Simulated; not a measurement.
# Ionisation of B: one atom, several choices of exchange strength α

Aim: the ionisation energy of B ([He] 2s2 2p1) to B⁺ ([He] 2s2) for each choice of exchange strength α, and which comes nearest the tabulated value.

Method: non-relativistic Kohn-Sham, spin-polarised, spherical densities, point nucleus; open shells are filled with parallel spins first. Code: a radial shooting solver on a logarithmic mesh, Libxc functionals.

## Step 1: The atom as given

| Quantity | Value |
| --- | --- |
| element | boron (Z = 5) |
| charge | 0 |
| electrons | 5 |
| configuration | [He] 2s2 2p1 |
| ion | B⁺, [He] 2s2 |
| choices | α = 0.558; α = 0.667; α = 0.829; α = 0.953; α = 1.013 |

Outer shells as boxes (Hund's rule):

B
```
[He] core
2s [↑↓]
2p [↑ ][  ][  ]
```

B⁺
```
[He] core
2s [↑↓]
```

## Step 2: α = 0.558: B

The run's settings:

```text
Z 5
configuration [He] 2s2 2p1
relativity non-relativistic
functional xalpha 0.558
spin polarised
nucleus point
```

## Step 3: α = 0.558: B⁺

The run's settings:

```text
Z 5
configuration [He] 2s2
relativity non-relativistic
functional xalpha 0.558
spin polarised
nucleus point
```

## Step 4: α = 0.667: B

The run's settings:

```text
Z 5
configuration [He] 2s2 2p1
relativity non-relativistic
functional xalpha 0.667
spin polarised
nucleus point
```

## Step 5: α = 0.667: B⁺

The run's settings:

```text
Z 5
configuration [He] 2s2
relativity non-relativistic
functional xalpha 0.667
spin polarised
nucleus point
```

## Step 6: α = 0.829: B

The run's settings:

```text
Z 5
configuration [He] 2s2 2p1
relativity non-relativistic
functional xalpha 0.829
spin polarised
nucleus point
```

## Step 7: α = 0.829: B⁺

The run's settings:

```text
Z 5
configuration [He] 2s2
relativity non-relativistic
functional xalpha 0.829
spin polarised
nucleus point
```

## Step 8: α = 0.953: B

The run's settings:

```text
Z 5
configuration [He] 2s2 2p1
relativity non-relativistic
functional xalpha 0.953
spin polarised
nucleus point
```

## Step 9: α = 0.953: B⁺

The run's settings:

```text
Z 5
configuration [He] 2s2
relativity non-relativistic
functional xalpha 0.953
spin polarised
nucleus point
```

## Step 10: α = 1.013: B

The run's settings:

```text
Z 5
configuration [He] 2s2 2p1
relativity non-relativistic
functional xalpha 1.013
spin polarised
nucleus point
```

## Step 11: α = 1.013: B⁺

The run's settings:

```text
Z 5
configuration [He] 2s2
relativity non-relativistic
functional xalpha 1.013
spin polarised
nucleus point
```

Q: Predict the outcome of this session. Wanted: for each run, exchange strength α; E(B); Δ-SCF; −ε(HOMO); <r> HOMO; error.

The runs gave:

```tsv
exchange strength α	E(B) (hartree)	Δ-SCF (eV)	−ε(HOMO) (eV)	<r> HOMO (bohr)	error (eV)
α = 0.558	-23.54131	6.576	2.457	2.482	-1.72
α = 0.667	-24.06520	7.557	3.271	2.313	-0.74
α = 0.829	-24.85958	9.133	4.646	2.116	+0.84
α = 0.953	-25.48022	10.432	5.820	1.995	+2.13
α = 1.013	-25.78444	11.088	6.425	1.943	+2.79
```

The NIST Atomic Spectra Database lists 8.298 eV (measured). The smallest miss is that of α = 0.667 (-0.74 eV), the largest that of α = 1.013 (+2.79 eV). The ionisation energies span 4.51 eV, the total energies of B 61.0 eV: most of the change in the total cancels in the difference. α = 2/3 is LDA exchange; there is no correlation term. The tabulated value is met near α = 0.74. Open shells are spherical and high-spin; term and fine-structure splittings are not resolved.

**Sources of the measured values.**

NIST Atomic Spectra Database reports: ionisation energy of B 8.29802 eV.

Cost: 10 timed runs behind this took 0.06 to 0.08 s of wall time each (median 0.07 s), on one thread (processor not recorded).
